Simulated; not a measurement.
# C₂HClF₂Ge: single points with varied inputs, part 2 of 2

Gaussian basis; the settings change from run to run. The steps go on from the part before.

**7. BHLYP/x2c-TZVPPall**

in.yaml reads:

```yaml
crystal:
  periodic: [false, false, false]
  atoms:
    - {symbol: C, position_ang: [1.175890, -1.548757, 0.720148]}
    - {symbol: C, position_ang: [0.498010, -0.664102, 0.269280]}
    - {symbol: Ge, position_ang: [-0.555923, 0.719417, -0.405910]}
    - {symbol: F, position_ang: [-1.954925, 0.088023, -1.158148]}
    - {symbol: F, position_ang: [0.283220, 1.560399, -1.634859]}
    - {symbol: Cl, position_ang: [-1.162900, 2.112761, 1.047908]}
    - {symbol: H, position_ang: [1.777729, -2.335641, 1.115882]}
basis:
  gaussian: {orbitals: x2c-TZVPPall}
hamiltonian: {xc: {name: BHLYP}}
output: {forces: true}
```

Launch:

```sh
dft run in.yaml --threads 4 --pin off --events-out ev --progress --plain --max-ram 10444MiB
```

Standard output:

```text
Functional definition: BHLYP
  name "BHLYP"
  cite "Becke, J. Chem. Phys. 98, 1372 (1993) doi:10.1063/1.464304"
  cite "Becke, Phys. Rev. A 38, 3098 (1988) doi:10.1103/PhysRevA.38.3098"
  cite "Lee, Yang & Parr, Phys. Rev. B 37, 785 (1988) doi:10.1103/PhysRevB.37.785"
  parameter a = 0.5
  exchange = (1 - a)*b88_x + a*exact_x
  correlation = lyp_c
1634 factors; their error is unknown
mean field evaluation 1: about -77196.8821 eV, gradient 5.8e1 eV
mean field evaluation 2: about -77196.1689 eV, gradient 6.8e1 eV
mean field evaluation 4: about -77202.6854 eV, gradient 2.8e0 eV
mean field evaluation 8: about -77202.7011 eV, gradient 5.5e-2 eV
mean field evaluation 16: about -77203.1179 eV, gradient 1.6e-4 eV
mean field -77203.11791395 eV, -2837.1622531849 hartree, gradient 4.9e-5 eV, S^2 0.000000; 0 other end points of the search recorded, 0 dependent functions left out
the calculation of the forces begins
reference -77203.11808118 eV, -2837.1622593304 hartree; 40, 40 occupied and 188, 188 virtual orbitals, 1634 factors
Total energy: -77203.11808118 eV, -2837.1622593304 hartree
Relativity: scalar
Atom 0 at     1.175890    -1.548757     0.720148 Å, force    -0.529145     0.689771    -0.354565 eV/Å
Atom 1 at     0.498010    -0.664102     0.269280 Å, force     0.622070    -0.819969     0.388954 eV/Å
Atom 2 at    -0.555923     0.719417    -0.405910 Å, force    -0.032013    -0.034703    -0.257405 eV/Å
Atom 3 at    -1.954925     0.088023    -1.158148 Å, force     0.356621     0.171051     0.170999 eV/Å
Atom 4 at     0.283220     1.560399    -1.634859 Å, force    -0.228866    -0.214144     0.295754 eV/Å
Atom 5 at    -1.162900     2.112761     1.047908 Å, force     0.023654    -0.070313    -0.106237 eV/Å
Atom 6 at     1.777729    -2.335641     1.115882 Å, force    -0.212321     0.278308    -0.137500 eV/Å
Dipole moment:     0.348399    -0.391372     0.427060 e Å
```

Run time: 5 s. Hardware: 4 threads of Arm Neoverse V1, shared host; peak memory 0.77 GiB.

Largest force 1.100 eV/Å, dipole 3.25 D.

**8. BHLYP/cc-pVTZ**

Set apart from the defaults: density fitting with def2-universal-jkfit, a point charge of 1.00 e beside it, high accuracy.

in.yaml, as its differences from that of step 7:

```diff
@@ -11,4 +11,4 @@
 basis:
-  gaussian: {orbitals: x2c-TZVPPall}
+  gaussian: {orbitals: cc-pVTZ, fitting: {mean_field: def2-universal-jkfit}, point_charges: [{charge: 1.00, position_ang: [5.976, 0.601, -0.964]}]}
 hamiltonian: {xc: {name: BHLYP}}
-output: {forces: true}
+accuracy: high
```

The command is unchanged.

Standard output:

```text
Functional definition: BHLYP
  name "BHLYP"
  cite "Becke, J. Chem. Phys. 98, 1372 (1993) doi:10.1063/1.464304"
  cite "Becke, Phys. Rev. A 38, 3098 (1988) doi:10.1103/PhysRevA.38.3098"
  cite "Lee, Yang & Parr, Phys. Rev. B 37, 785 (1988) doi:10.1103/PhysRevB.37.785"
  parameter a = 0.5
  exchange = (1 - a)*b88_x + a*exact_x
  correlation = lyp_c
716 factors; integrals over basis functions are off by at most 9.0e-1 eV
mean field evaluation 1: about -76561.6268 eV, gradient 5.7e1 eV
mean field evaluation 2: about -76561.1491 eV, gradient 6.4e1 eV
mean field evaluation 4: about -76567.1031 eV, gradient 2.8e0 eV
mean field evaluation 8: about -76567.1161 eV, gradient 3.5e-2 eV
mean field evaluation 16: about -76567.1161 eV, gradient 4.3e-6 eV
mean field -76567.11610423 eV, -2813.7896177752 hartree, gradient 4.5e-8 eV, S^2 0.000000; 0 other end points of the search recorded, 0 dependent functions left out
reference -76567.11613265 eV, -2813.7896188194 hartree; 40, 40 occupied and 171, 171 virtual orbitals, 716 factors
Total energy: -76567.11613265 eV, -2813.7896188194 hartree
```

Run time: 4.4 s. Hardware: 4 threads of Arm Neoverse V1, shared host.

**9. revPBE0/def2-TZVP**

Set apart from the defaults: D3(BJ) dispersion.

in.yaml, as its differences from that of step 8:

```diff
@@ -11,4 +11,4 @@
 basis:
-  gaussian: {orbitals: cc-pVTZ, fitting: {mean_field: def2-universal-jkfit}, point_charges: [{charge: 1.00, position_ang: [5.976, 0.601, -0.964]}]}
-hamiltonian: {xc: {name: BHLYP}}
-accuracy: high
+  gaussian: {orbitals: def2-TZVP}
+hamiltonian: {xc: {name: revPBE0}, dispersion: d3bj}
+output: {forces: true}
```

Same command.

Standard output:

```text
Functional definition: revPBE0
  name "revPBE0"
  cite "Zhang & Yang, Phys. Rev. Lett. 80, 890 (1998) doi:10.1103/PhysRevLett.80.890"
  cite "Adamo & Barone, J. Chem. Phys. 110, 6158 (1999) doi:10.1063/1.478522"
  cite "Perdew, Burke & Ernzerhof, Phys. Rev. Lett. 77, 3865 (1996) doi:10.1103/PhysRevLett.77.3865"
  parameter a = 0.25
  parameter kappa = 1.245
  parameter beta = 0.06672455060314922
  exchange = (1 - a)*pbe_x(kappa = kappa, mu = beta*pi^2/3) + a*exact_x
  correlation = pbe_c(beta = beta)
1385 factors; their error is unknown
mean field evaluation 1: about -76552.7614 eV, gradient 6.4e1 eV
mean field evaluation 2: about -76546.5247 eV, gradient 9.2e1 eV
mean field evaluation 4: about -76559.7957 eV, gradient 6.4e0 eV
mean field evaluation 8: about -76560.2131 eV, gradient 3.4e-1 eV
mean field evaluation 16: about -76560.2133 eV, gradient 2.2e-5 eV
mean field -76560.21327162 eV, -2813.5359433557 hartree, gradient 2.2e-5 eV, S^2 0.000000; 0 other end points of the search recorded, 0 dependent functions left out
the calculation of the forces begins
reference -76560.21330410 eV, -2813.5359445491 hartree; 40, 40 occupied and 175, 175 virtual orbitals, 1385 factors
Total energy: -76560.55438934 eV, -2813.5484792006 hartree
Atom 0 at     1.175890    -1.548757     0.720148 Å, force     0.106738    -0.138705     0.072649 eV/Å
Atom 1 at     0.498010    -0.664102     0.269280 Å, force    -0.048900     0.065672    -0.026588 eV/Å
Atom 2 at    -0.555923     0.719417    -0.405910 Å, force     0.016728    -0.011691     0.042483 eV/Å
Atom 3 at    -1.954925     0.088023    -1.158148 Å, force    -0.127699    -0.057466    -0.063516 eV/Å
Atom 4 at     0.283220     1.560399    -1.634859 Å, force     0.077943     0.077791    -0.107269 eV/Å
Atom 5 at    -1.162900     2.112761     1.047908 Å, force    -0.026126     0.065853     0.080626 eV/Å
Atom 6 at     1.777729    -2.335641     1.115882 Å, force     0.001315    -0.001454     0.001614 eV/Å
Dipole moment:     0.333102    -0.380699     0.388205 e Å
```

Wall time 3.8 s (4 threads of Arm Neoverse V1, shared host); peak memory 0.67 GiB.

Largest force 0.189 eV/Å, dipole 3.06 D.

**10. B97M-V/def2-TZVPD**

Options: multiplicity 3, atoms shaken by 0.15 Å, density fitting with cc-pVTZ-jkfit.

in.yaml reads:

```yaml
crystal:
  periodic: [false, false, false]
  atoms:
    - {symbol: C, position_ang: [1.190325, -1.912225, 0.609949]}
    - {symbol: C, position_ang: [0.706052, -0.768387, 0.254373]}
    - {symbol: Ge, position_ang: [-0.809002, 0.847459, -0.484206]}
    - {symbol: F, position_ang: [-1.931860, -0.145409, -1.103936]}
    - {symbol: F, position_ang: [0.237409, 1.332203, -1.746643]}
    - {symbol: Cl, position_ang: [-1.295644, 2.163017, 1.377593]}
    - {symbol: H, position_ang: [1.923701, -2.246854, 1.361329]}
basis:
  gaussian: {orbitals: def2-TZVPD, fitting: {mean_field: cc-pVTZ-jkfit}}
magnetization: {spin_polarized: true, initial_magnetization: 2}
hamiltonian: {xc: {name: B97M-V}}
output: {forces: true}
```

Same command.

Standard output:

```text
Functional definition: B97M-V
  name "B97M-V"
  cite "Mardirossian & Head-Gordon, J. Chem. Phys. 142, 074111 (2015) doi:10.1063/1.4907719"
  cite "Becke, J. Chem. Phys. 107, 8554 (1997) doi:10.1063/1.475007"
  cite "Vydrov & Van Voorhis, J. Chem. Phys. 133, 244103 (2010) doi:10.1063/1.3521275"
  # Of w^i u^j: cxij and so on, Table III.
  parameter cx00 = 1.000
  parameter cx01 = 1.308
  parameter cx02 = 1.901
  parameter cx10 = 0.416
  parameter cx11 = 3.070
  parameter css00 = 1.000
  parameter css02 = -1.855
  parameter css10 = -5.668
  parameter css32 = -20.497
  parameter css42 = -20.364
  parameter cos00 = 1.000
  parameter cos01 = 1.573
  parameter cos03 = -6.298
  parameter cos10 = 2.535
  parameter cos32 = -6.427
  parameter b = 6.0
  parameter c = 0.01
  gx(w, u) = cx00 + cx01*u + cx02*u^2 + (cx10 + cx11*u)*w
  gss(w, u) = css00 + css02*u^2 + css10*w + (css32*w^3 + css42*w^4)*u^2
  gos(w, u) = cos00 + cos01*u + cos03*u^3 + cos10*w + cos32*w^3*u^2
  exchange = spin_sum(e_x_unif_s*gx(b97_w, b97_u_x))
  correlation = spin_sum(e_c_pw_mod_same_spin*gss(b97_w, b97_u_same))
      + integral(e_c_pw_mod_opposite_spin*gos(b97_w_opposite, b97_u_opposite)) + vv10(b, c)
674 factors; integrals over basis functions are off by at most 8.4e-1 eV
mean field evaluation 1: about -76520.6971 eV, gradient 6.2e1 eV
mean field evaluation 2: about -76151.4959 eV, gradient 1.9e2 eV
mean field evaluation 4: about -76543.3584 eV, gradient 2.6e1 eV
mean field evaluation 8: about -76541.9828 eV, gradient 2.5e1 eV
mean field evaluation 16: about -76548.3916 eV, gradient 1.6e0 eV
mean field evaluation 32: about -76548.4751 eV, gradient 5.5e-3 eV
mean field evaluation 64: about -76548.4682 eV, gradient 8.4e-2 eV
mean field evaluation 96: about -76547.4660 eV, gradient 3.9e0 eV
mean field evaluation 128: about -76548.3719 eV, gradient 2.2e-1 eV
mean field -76548.47510952 eV, -2813.1045738549 hartree, gradient 4.0e-6 eV, S^2 2.007618; 10 other end points of the search recorded, 0 dependent functions left out
the calculation of the forces begins
reference -76548.47521145 eV, -2813.1045776005 hartree; 41, 39 occupied and 222, 224 virtual orbitals, 674 factors
Total energy: -76548.47521145 eV, -2813.1045776005 hartree
Atom 0 at     1.190325    -1.912225     0.609949 Å, force     0.812608     1.354133     1.434408 eV/Å
Atom 1 at     0.706052    -0.768387     0.254373 Å, force    -0.202700    -0.549909    -1.067880 eV/Å
Atom 2 at    -0.809002     0.847459    -0.484206 Å, force     2.824624     1.570427     2.870091 eV/Å
Atom 3 at    -1.931860    -0.145409    -1.103936 Å, force    -3.041408    -2.690737    -1.979913 eV/Å
Atom 4 at     0.237409     1.332203    -1.746643 Å, force     0.641480     0.303855    -1.118584 eV/Å
Atom 5 at    -1.295644     2.163017     1.377593 Å, force    -0.238218     0.521960     0.628703 eV/Å
Atom 6 at     1.923701    -2.246854     1.361329 Å, force    -0.796386    -0.509729    -0.766825 eV/Å
Dipole moment:     0.627679    -0.783124     0.286022 e Å
```

It took 6.4 min on 4 threads of Arm Neoverse V1, shared host; peak memory 0.95 GiB.

Largest force 4.518 eV/Å, dipole 5.01 D, ⟨S²⟩ 2.008.

**11. All runs side by side**

| level | charge | multiplicity | geometry | functions | energy (eV) | time |
| --- | --- | --- | --- | --- | --- | --- |
| HF/ANO-RCC-VTZP | 0 | 1 | relaxed | 211 | -77106.838 | 12 s |
| BHLYP/def2-TZVPD | 0 | 1 | relaxed | 263 | -76566.352 | 6 s |
| wB97M-V/aug-pcseg-2 | 0 | 1 | shaken | 316 | -76559.304 | 27 s |
| r2SCAN50/STO-3G | 0 | 1 | relaxed | 48 | -75674.374 | 1.3 s |
| PBE0/cc-pVTZ | -1 | 2 | scaled | 211 | -76547.794 | 22 s |
| BHLYP/x2c-TZVPPall | 0 | 1 | relaxed | 228 | -77203.118 | 5 s |
| BHLYP/cc-pVTZ | 0 | 1 | relaxed, point charge | 211 | -76567.116 | 4.4 s |
| revPBE0/def2-TZVP | 0 | 1 | relaxed | 215 | -76560.554 | 3.8 s |
| B97M-V/def2-TZVPD | 0 | 3 | shaken | 263 | -76548.475 | 6.4 min |

**12. Results**

What follows sums up all 2 parts.

```
                                         quantity                       value
                                             runs                           9
                                         quickest      r2SCAN50/STO-3G, 1.3 s
                                          slowest  B97M-V/def2-TZVPD, 6.4 min
spread of total energies, same state and geometry                   1528.7 eV
                  dipole, same state and geometry              3.06 to 3.48 D
```

**Reading.** Run time spans a factor of 297, from r2SCAN50/STO-3G to B97M-V/def2-TZVPD. The jobs differ in tasks and options as well as level. The totals spread over 1529 eV; they can't be compared across methods or bases. Some of these runs are scalar-relativistic and others not, which shifts the totals of all-electron atoms past neon by eV; core potentials, where a basis has them, take the core out of the total altogether. At the PBE0-D4/def2-TZVP geometry and in the same state, runs without warnings or point charges leave forces up to 2.10 eV/Å (HF/ANO-RCC-VTZP), against 36.7 eV/Å where the atoms were moved. At that geometry and state the dipole changes by 14 % between the lowest and highest value.
